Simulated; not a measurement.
**InP: an energy map of one atom**

Aim: for InP, map the energy of atom 1 (In) over a plane.

Computed with an electronic-structure code (DFT PBE, scalar-relativistic, plane waves, PAW, unless a step's input says otherwise).

5 further runs of the same task are left out: 1 that didn't finish, 4 set aside as unsound or not needed.

### Step 1. The system as given

The structure is cubic, space group Fm-3m (No. 225). The conventional cell has a = 5.540 Å, b = 5.540 Å, c = 5.540 Å, α = 90.00°, β = 90.00°, γ = 90.00°. In (site symmetry m-3m) is surrounded by 6 P at 2.77 Å. Around P (site symmetry m-3m) lie 6 In at 2.77 Å.

As a file:

```cif
data_structure
_symmetry_space_group_name_H-M 'Fm-3m'
_symmetry_Int_Tables_number 225
_cell_length_a 5.5403
_cell_length_b 5.5403
_cell_length_c 5.5403
_cell_angle_alpha 90.000
_cell_angle_beta 90.000
_cell_angle_gamma 90.000
_cell_volume 170.06
loop_
_atom_site_label
_atom_site_type_symbol
_atom_site_symmetry_multiplicity
_atom_site_Wyckoff_symbol
_atom_site_fract_x
_atom_site_fract_y
_atom_site_fract_z
_atom_site_occupancy
In1 In 4 a 0.00000 0.00000 0.00000 1
P1 P 4 b 0.50000 0.00000 0.00000 1
```

This cell was relaxed beforehand with the same method: volume 21.26 Å³/atom, gap on the mesh none (metal).

### Step 2. The reference cell

The reference gives a free energy of -6353.5223 eV, pressure 0.01 GPa, largest force 0.000 eV/Å and gap on the mesh none (metal). It was computed beforehand with the settings of the runs below.

### Step 3. Setting up an energy map of one atom

Atom 1 (In) is moved by p along (0.000, 1.000, 0.000) and q along (0.000, 0.000, 1.000) (Å), all else fixed; its images in the other cells move with it. Points alike by symmetry are run once.

### Step 4. p = -0.200, q = -0.200

input.yaml reads:

```yaml
crystal:
  lattice:
    - [0.0, 2.7701604146, 2.7701604146]
    - [2.7701604146, 0.0, 2.7701604146]
    - [2.7701604146, 2.7701604146, 0.0]
  atoms:
    - { symbol: In, position: [-0.072197985, 0.0, 0.0] }
    - { symbol: P, position: [0.5, 0.5, 0.5] }
basis:
  ecutwfc: 420
kpoints:
  mp_grid: { grid: [18, 18, 18] }
hamiltonian:
  xc: pbe
scf:
  occupations: { method: gaussian, width: 0.15 }
output:
  forces: true
  stress: true
  eigenvalues: true
```

Run with:

```sh
$ dft run input.yaml --threads 2 --pin off --max-ram 5120MiB --backend cpu --events-out ev --progress --plain --runs-dir out
```

Log:

```text
Warning: RAYON_NUM_THREADS=2 ignored (pool sized by the plan → 2); use --threads N
Engine: dft, x86_64-unknown-linux-gnu
Pseudopotentials: kind: paw
Pseudopotential: In, paw, valence charge 13, recommended cutoff 420 eV (normal), In.paw
Pseudopotential: P, paw, valence charge 5, recommended cutoff 420 eV (normal), P.paw
Functional definition: PBE
  parameter kappa = 0.804
  parameter beta = 0.06672455060314922
  exchange = pbe_x(kappa = kappa, mu = beta*pi^2/3)
  correlation = pbe_c(beta = beta)
Crystal: 2 atoms, lattice volume = 42.515 Å³
Basis set: ecut = 420 eV, 869 PW (Γ), exchange–correlation on 54×54×54 points (8 copies of the dense FFT grid, shifted against one another)
Bands: 13, of which v1, the nominal top of the filled ones, is band 9 counted from 1 (8 counted from 0)
Symmetry: 4 space group operations
Space group: Imm2 (ITA 44), of the structure as read, at distance tolerance 3.5e-5 Å
k-points: 865 of 5832 (time reversal used)
Non-local potential: In, projectors of the file, l = 0: 2, l = 1: 2, l = 2: 2, l = 3: 2
Non-local potential: P, projectors of the file, l = 0: 2, l = 1: 2, l = 2: 2
PAW form: soft (Blöchl's): semilocal exchange-correlation on the pseudo side does not see the compensation charge
PAW one-centre angular grid: In, 590 points (default); XC on 64 Gauss nodes
PAW one-centre angular grid: P, 110 points (default); XC on 64 Gauss nodes
Initial density: superposition of atomic densities (neutral atoms: chi_scale 0, normalization atom), corrected by the library's trained network
Initial wavefunctions: pseudopotential atomic-orbital guess
Functional: x = pbe(κ = 0.804, μ = 0.2195149727645171), c = pbe(β = 0.06672455060314922)
SCF iter   1: F=—  HF=-6353.438065 eV  |F-HF|=—  |Δ(HF+E_count)|=         —  Δρ=2.34e-3  dr2=4.60e-3  ethr=1.77e-3  ⟨swp⟩=5.7  Hψ=69837  notcnv=0
preconditioner: auto → Kerker (q_TF=auto, 2.364 Å⁻¹)  [metal: Δε(μ)=0.005 eV  Ē_g=14.814 eV  σ=0.150 eV  W_gap=0.02  n_scr=14 (ndim 8)  ℏωp=24.2 eV  f_vac=0.000  D(μ)=1.28/eV (n_scr^D=14)]
SCF iter   2: F=—  HF=-6353.436175 eV  |F-HF|=—  |Δ(HF+E_count)|=   1.89e-3  Δρ=1.41e-3  dr2=1.28e-3  ethr=2.56e-5  ⟨swp⟩=2.7  Hψ=26590  notcnv=0
SCF iter   3: F=—  HF=-6353.435958 eV  |F-HF|=—  |Δ(HF+E_count)|=   2.18e-4  Δρ=4.81e-4  dr2=1.15e-4  ethr=7.10e-6  ⟨swp⟩=3.0  Hψ=19428  notcnv=0
SCF iter   4: F=—  HF=-6353.435965 eV  |F-HF|=—  |Δ(HF+E_count)|=   7.53e-6  Δρ=2.55e-4  dr2=1.97e-5  ethr=6.41e-7  ⟨swp⟩=2.1  Hψ=14164  notcnv=0
SCF iter   5: F=—  HF=-6353.435978 eV  |F-HF|=—  |Δ(HF+E_count)|=   1.30e-5  Δρ=7.49e-5  dr2=2.23e-6  ethr=1.10e-7  ⟨swp⟩=2.0  Hψ=19806  notcnv=0
SCF iter   6: F=—  HF=-6353.435978 eV  |F-HF|=—  |Δ(HF+E_count)|=   1.41e-7  Δρ=2.60e-5  dr2=2.69e-7  ethr=1.24e-8  ⟨swp⟩=2.9  Hψ=20010  notcnv=0
SCF iter   7: F=-6353.435978 eV  HF=-6353.435978 eV  |F-HF|=1.10e-8  |Δ(HF+E_count)|=   5.37e-8  Δρ=5.85e-6  dr2=1.35e-8  ethr=5.56e-10  ⟨swp⟩=6.5  Hψ=55347  notcnv=0
SCF 1 converged in 7 iterations: F = -6353.435978 eV  dr2 = 1.35e-8
SCF converged after 7 iterations
Free energy (F): -6353.435978 eV
Harris-Foulkes:  -6353.435978 eV  (|F-HF|=1.10e-8)
Internal energy: -6353.421506 eV  (E = F + TS)
E sigma→0 (E₀):  -6353.428742 eV
Entropy (-TS):   -0.014472 eV (-7.236 meV/atom)
Fermi energy:    9.132108 eV
--- Per-component energies (eV) ---
  E_band       = -14.355002
  E_kinetic    = 312.532801
  E_local      = -1202.916713  (includes V_loc(G=0)·N_el)
  E_nonlocal   = 401.699920
  E_hartree    = 472.866393
  E_xc         = -276.384657
  E_vxc        = -159.631360  (∫ρ·V_xc dr)
  E_paw        = -4724.892538  (= ΣΔE_a)
  E_vpaw       = -311.776853  (= ΣTr[D̂ρ^β])
  E_aug_tail   = 0.000029  (compensation charges beyond the density's cutoff)
  E_ewald      = -1336.326741
  E_smearing   = -0.014472  (= −TS)
  E_closure    = 0.000000  (closes the sum)
  Σ components = -6353.435978   (vs F -6353.435978, Δ=0.00e0)
--- Forces (eV/Å), atoms counted from 1 ---
  atom   1  In     0.00000000     0.44963250     0.44963250
  atom   2  P      0.00000000    -0.44964292    -0.44964292
  max |Σ_I F_I| component: 1.04e-5 eV/Å
--- Stress (GPa, compression-positive) ---
       -1.023147       0.000000      -0.000000
        0.000000       3.820948      -0.668865
       -0.000000      -0.668865       3.820948
  P = ⅓ Tr σ = 2.2062 GPa (22.062 kbar)
--- Band table (eV; the first three rows and the last of 865) ---
  k-point 0: bands = ["-5.0992", "-5.0730", "-5.0601", "-5.0583", "-5.0408", "-2.8756", "8.8130", "8.9849", "9.0032", "9.7071", "15.6764", "15.7181", "16.2489"]
  k-point 1: bands = ["-5.1021", "-5.0732", "-5.0591", "-5.0561", "-5.0401", "-2.8359", "8.2911", "8.9344", "9.0077", "10.2124", "15.5267", "15.7468", "16.1209"]
  k-point 2: bands = ["-5.1100", "-5.0765", "-5.0548", "-5.0495", "-5.0378", "-2.7176", "7.4164", "8.9351", "9.0077", "10.8888", "15.1577", "15.6438", "15.9091"]
  k-point 864: bands = ["-5.3310", "-5.0747", "-5.0308", "-5.0138", "-4.9431", "0.3043", "4.1065", "5.2650", "5.8056", "11.5653", "13.7000", "15.8804", "16.0703"]
```

Run time: 84 s. Hardware: 2 threads of Intel Xeon at 2.50GHz (Skylake/Cascade Lake), shared host; peak memory 0.83 GiB.

### Step 5. Point p = -0.200, q = 0.000

input.yaml: that of step 4 with these lines changed.

```diff
@@ -6,3 +6,3 @@
   atoms:
-    - { symbol: In, position: [-0.072197985, 0.0, 0.0] }
+    - { symbol: In, position: [-0.0360989925, 0.0360989925, -0.0360989925] }
     - { symbol: P, position: [0.5, 0.5, 0.5] }
```

Run with:

```sh
$ dft run input.yaml --threads 2 --pin off --max-ram 5120MiB --backend cpu --events-out ev --progress --plain --runs-dir out
```

Log:

```text
Warning: RAYON_NUM_THREADS=2 ignored (pool sized by the plan → 2); use --threads N
[... 9 set-up lines as earlier in the session ...]
Crystal: 2 atoms, lattice volume = 42.515 Å³
Basis set: ecut = 420 eV, 869 PW (Γ), exchange–correlation on 54×54×54 points (8 copies of the dense FFT grid, shifted against one another)
Bands: 13, of which v1, the nominal top of the filled ones, is band 9 counted from 1 (8 counted from 0)
Symmetry: 8 space group operations
Space group: I4mm (ITA 107), of the structure as read, at distance tolerance 3.5e-5 Å
k-points: 480 of 5832 (time reversal used)
[... 8 set-up lines as earlier in the session ...]
SCF iter   1: F=—  HF=-6353.477158 eV  |F-HF|=—  |Δ(HF+E_count)|=         —  Δρ=2.52e-3  dr2=5.58e-3  ethr=1.77e-3  ⟨swp⟩=5.7  Hψ=38396  notcnv=0
preconditioner: auto → Kerker (q_TF=auto, 2.364 Å⁻¹)  [metal: Δε(μ)=0.005 eV  Ē_g=14.792 eV  σ=0.150 eV  W_gap=0.02  n_scr=14 (ndim 8)  ℏωp=24.2 eV  f_vac=0.000  D(μ)=1.26/eV (n_scr^D=14)]
SCF iter   2: F=—  HF=-6353.475019 eV  |F-HF|=—  |Δ(HF+E_count)|=   2.14e-3  Δρ=1.49e-3  dr2=1.48e-3  ethr=3.10e-5  ⟨swp⟩=2.7  Hψ=14480  notcnv=0
SCF iter   3: F=—  HF=-6353.474727 eV  |F-HF|=—  |Δ(HF+E_count)|=   2.92e-4  Δρ=4.79e-4  dr2=1.17e-4  ethr=8.21e-6  ⟨swp⟩=2.9  Hψ=10434  notcnv=0
SCF iter   4: F=—  HF=-6353.474728 eV  |F-HF|=—  |Δ(HF+E_count)|=   1.34e-6  Δρ=2.48e-4  dr2=1.87e-5  ethr=6.51e-7  ⟨swp⟩=2.2  Hψ=8005  notcnv=0
SCF iter   5: F=—  HF=-6353.474740 eV  |F-HF|=—  |Δ(HF+E_count)|=   1.16e-5  Δρ=7.60e-5  dr2=2.23e-6  ethr=1.04e-7  ⟨swp⟩=2.0  Hψ=10954  notcnv=0
SCF iter   6: F=—  HF=-6353.474740 eV  |F-HF|=—  |Δ(HF+E_count)|=   5.34e-8  Δρ=2.52e-5  dr2=2.67e-7  ethr=1.24e-8  ⟨swp⟩=2.5  Hψ=11100  notcnv=0
SCF iter   7: F=-6353.474740 eV  HF=-6353.474740 eV  |F-HF|=6.52e-9  |Δ(HF+E_count)|=   4.08e-8  Δρ=4.35e-6  dr2=8.47e-9  ethr=5.56e-10  ⟨swp⟩=6.7  Hψ=31176  notcnv=0
SCF 1 converged in 7 iterations: F = -6353.474740 eV  dr2 = 8.47e-9
SCF converged after 7 iterations
Free energy (F): -6353.474740 eV
Harris-Foulkes:  -6353.474740 eV  (|F-HF|=6.52e-9)
Internal energy: -6353.460439 eV  (E = F + TS)
E sigma→0 (E₀):  -6353.467589 eV
Entropy (-TS):   -0.014301 eV (-7.150 meV/atom)
Fermi energy:    9.147015 eV
--- Per-component energies (eV) ---
  E_band       = -14.115425
  E_kinetic    = 312.176422
  E_local      = -1199.361456  (includes V_loc(G=0)·N_el)
  E_nonlocal   = 401.631097
  E_hartree    = 471.325532
  E_xc         = -276.257066
  E_vxc        = -159.466106  (∫ρ·V_xc dr)
  E_paw        = -4724.865829  (= ΣΔE_a)
  E_vpaw       = -311.749974  (= ΣTr[D̂ρ^β])
  E_aug_tail   = 0.000029  (compensation charges beyond the density's cutoff)
  E_ewald      = -1338.109168
  E_smearing   = -0.014301  (= −TS)
  E_closure    = 0.000000  (closes the sum)
  Σ components = -6353.474740   (vs F -6353.474740, Δ=0.00e0)
--- Forces (eV/Å), atoms counted from 1 ---
  atom   1  In     0.00000000     0.54011239     0.00000000
  atom   2  P     -0.00000000    -0.54012490     0.00000000
  max |Σ_I F_I| component: 1.25e-5 eV/Å
--- Stress (GPa, compression-positive) ---
       -0.538091       0.000000       0.000000
        0.000000       4.506666       0.000000
        0.000000       0.000000      -0.538091
  P = ⅓ Tr σ = 1.1435 GPa (11.435 kbar)
--- Band table (eV; the first three rows and the last of 480) ---
  k-point 0: bands = ["-5.0815", "-5.0487", "-5.0415", "-5.0415", "-5.0316", "-2.8546", "8.8586", "8.9375", "8.9375", "9.6939", "15.9305", "15.9305", "16.2268"]
  k-point 1: bands = ["-5.0831", "-5.0502", "-5.0409", "-5.0392", "-5.0303", "-2.8157", "8.3217", "8.8911", "8.9419", "10.2223", "15.7188", "15.8965", "16.2011"]
  k-point 2: bands = ["-5.0883", "-5.0555", "-5.0398", "-5.0320", "-5.0256", "-2.7000", "7.4388", "8.9021", "8.9559", "10.9174", "15.2669", "15.6562", "15.9968"]
  k-point 479: bands = ["-5.3934", "-5.0862", "-5.0011", "-4.9258", "-4.9258", "0.3419", "4.0387", "6.8415", "6.8415", "6.8632", "13.0125", "19.0570", "19.0570"]
```

Wall time 42 s (2 threads of Intel Xeon at 2.50GHz (Skylake/Cascade Lake), shared host); peak memory 0.6 GiB.

### Step 6. Changed: mp_grid.grid [22, 22, 22], eigensolver.kind davidson, scf.algorithm density_mixing

input.yaml: that of step 5 with these lines changed.

```diff
@@ -11,3 +11,3 @@
 kpoints:
-  mp_grid: { grid: [18, 18, 18] }
+  mp_grid: { grid: [22, 22, 22] }
 hamiltonian:
@@ -16,5 +16,7 @@
   occupations: { method: gaussian, width: 0.15 }
+  eigensolver: { kind: davidson }
+  algorithm: density_mixing
 output:
   forces: true
+  eigenvalues: true
   stress: true
-  eigenvalues: true
```

Run with:

```sh
$ dft run input.yaml --threads 2 --pin off --max-ram 5120MiB --backend cpu --events-out ev --progress --plain --runs-dir out
```

Log:

```text
Warning: RAYON_NUM_THREADS=2 ignored (pool sized by the plan → 2); use --threads N
[... 9 set-up lines as earlier in the session ...]
Crystal: 2 atoms, lattice volume = 42.515 Å³
Basis set: ecut = 420 eV, 869 PW (Γ), exchange–correlation on 54×54×54 points (8 copies of the dense FFT grid, shifted against one another)
Bands: 13, of which v1, the nominal top of the filled ones, is band 9 counted from 1 (8 counted from 0)
[... 2 set-up lines as earlier in the session ...]
k-points: 834 of 10648 (time reversal used)
[... 8 set-up lines as earlier in the session ...]
SCF iter   1: F=—  HF=-6353.476158 eV  |F-HF|=—  |Δ(HF+E_count)|=         —  Δρ=2.52e-3  dr2=5.28e-3  ethr=1.77e-3  ⟨swp⟩=9.4  Hψ=52717  notcnv=2
preconditioner: auto → Kerker (q_TF=auto, 2.364 Å⁻¹)  [metal: Δε(μ)=0.003 eV  Ē_g=14.793 eV  σ=0.150 eV  W_gap=0.01  n_scr=14 (ndim 8)  ℏωp=24.2 eV  f_vac=0.000  D(μ)=1.19/eV (n_scr^D=8)]
SCF iter   2: F=—  HF=-6353.475377 eV  |F-HF|=—  |Δ(HF+E_count)|=   7.82e-4  Δρ=1.35e-3  dr2=1.45e-3  ethr=2.93e-5  ⟨swp⟩=3.1  Hψ=22169  notcnv=0  defer=94
iter 3 solved again at ethr=1.87e-7 eV; its pass at ethr=8.07e-6 eV (dr2=3.37e-5 eV) is discarded
SCF iter   3: F=—  HF=-6353.475160 eV  |F-HF|=—  |Δ(HF+E_count)|=   2.17e-4  Δρ=3.02e-4  dr2=3.10e-5  ethr=1.87e-7  ⟨swp⟩=3.9  Hψ=47996  notcnv=0
SCF iter   4: F=—  HF=-6353.475177 eV  |F-HF|=—  |Δ(HF+E_count)|=   1.69e-5  Δρ=1.13e-4  dr2=6.63e-6  ethr=1.72e-7  ⟨swp⟩=2.6  Hψ=19111  notcnv=0
SCF iter   5: F=—  HF=-6353.475183 eV  |F-HF|=—  |Δ(HF+E_count)|=   6.44e-6  Δρ=3.22e-5  dr2=5.84e-7  ethr=3.68e-8  ⟨swp⟩=3.6  Hψ=22462  notcnv=0
SCF iter   6: F=-6353.475183 eV  HF=-6353.475183 eV  |F-HF|=3.52e-8  |Δ(HF+E_count)|=   4.18e-7  Δρ=1.18e-5  dr2=5.48e-8  ethr=3.25e-9  ⟨swp⟩=3.5  Hψ=24693  notcnv=0
the search or the solves at the SCF's close seem to have found levels that the self-consistency loop had missed (the run counts 3). By its estimate they hold under 1e-12 electrons; where the run keeps them, the occupations were computed again with them
SCF 1 converged in 6 iterations: F = -6353.475183 eV  dr2 = 5.48e-8
  Residual-converged pass: ⟨swp⟩=4.0  Hψ=28296  notcnv=0  max |occ|·‖R‖ = 6.6e-6 eV (tolerance 6.7e-6 eV)  dr2=5.59e-8  dr2_onsite=7.17e-9  max |Δocc| = 1.2e-8
SCF converged after 6 iterations
Free energy (F): -6353.475183 eV
Harris-Foulkes:  -6353.475183 eV  (|F-HF|=3.52e-8)
Internal energy: -6353.461639 eV  (E = F + TS)
E sigma→0 (E₀):  -6353.468411 eV
Entropy (-TS):   -0.013544 eV (-6.772 meV/atom)
Fermi energy:    9.152094 eV
--- Per-component energies (eV) ---
  E_band       = -14.124476
  E_kinetic    = 312.178675
  E_local      = -1199.352740  (includes V_loc(G=0)·N_el)
  E_nonlocal   = 401.633707
  E_hartree    = 471.316162
  E_xc         = -276.254026
  E_vxc        = -159.462744  (∫ρ·V_xc dr)
  E_paw        = -4724.874279  (= ΣΔE_a)
  E_vpaw       = -311.763331  (= ΣTr[D̂ρ^β])
  E_aug_tail   = 0.000029  (compensation charges beyond the density's cutoff)
  E_ewald      = -1338.109168
  E_smearing   = -0.013544  (= −TS)
  E_closure    = -0.000000  (closes the sum)
  Σ components = -6353.475183   (vs F -6353.475183, Δ=0.00e0)
--- Forces (eV/Å), atoms counted from 1 ---
  atom   1  In     0.00000000     0.53900839     0.00000000
  atom   2  P     -0.00000000    -0.53901519     0.00000000
  max |Σ_I F_I| component: 6.80e-6 eV/Å
--- Stress (GPa, compression-positive) ---
       -0.550623       0.000000       0.000000
        0.000000       4.500740       0.000000
        0.000000       0.000000      -0.550623
  P = ⅓ Tr σ = 1.1332 GPa (11.332 kbar)
--- Band table (eV; the first three rows and the last of 834) ---
  k-point 0: bands = ["-5.0828", "-5.0498", "-5.0427", "-5.0427", "-5.0327", "-2.8539", "8.8592", "8.9385", "8.9385", "9.6942", "15.9306", "15.9306", "16.2272"]
  k-point 1: bands = ["-5.0839", "-5.0508", "-5.0423", "-5.0412", "-5.0319", "-2.8279", "8.4707", "8.8914", "8.9414", "10.0933", "15.7860", "15.9107", "16.2077"]
  k-point 2: bands = ["-5.0873", "-5.0543", "-5.0414", "-5.0364", "-5.0290", "-2.7502", "7.7681", "8.8975", "8.9505", "10.6748", "15.4369", "15.7832", "16.1256"]
  k-point 833: bands = ["-5.3945", "-5.0873", "-5.0022", "-4.9271", "-4.9271", "0.3428", "4.0389", "6.8421", "6.8421", "6.8628", "13.0127", "19.0573", "19.0573"]
```

It took 1.7 min on 2 threads of Intel Xeon at 2.50GHz (Skylake/Cascade Lake), shared host; peak memory 0.56 GiB.

```csv
run,ending,energy change,pressure (GPa),gap (eV),force (eV/Å),cycles,time
step 5,converged,0,1.1,0.00,0.54,7,42 s
variant,converged,-0.2 meV/atom,1.1,0.00,0.54,6,1.7 min
```

Changing the k-point mesh and solver hardly moves the energy: -0.2 meV/atom. Cost: 6 SCF cycles against 7, 1.7 min against 42 s.

(Part 1 of 2 ends here.)
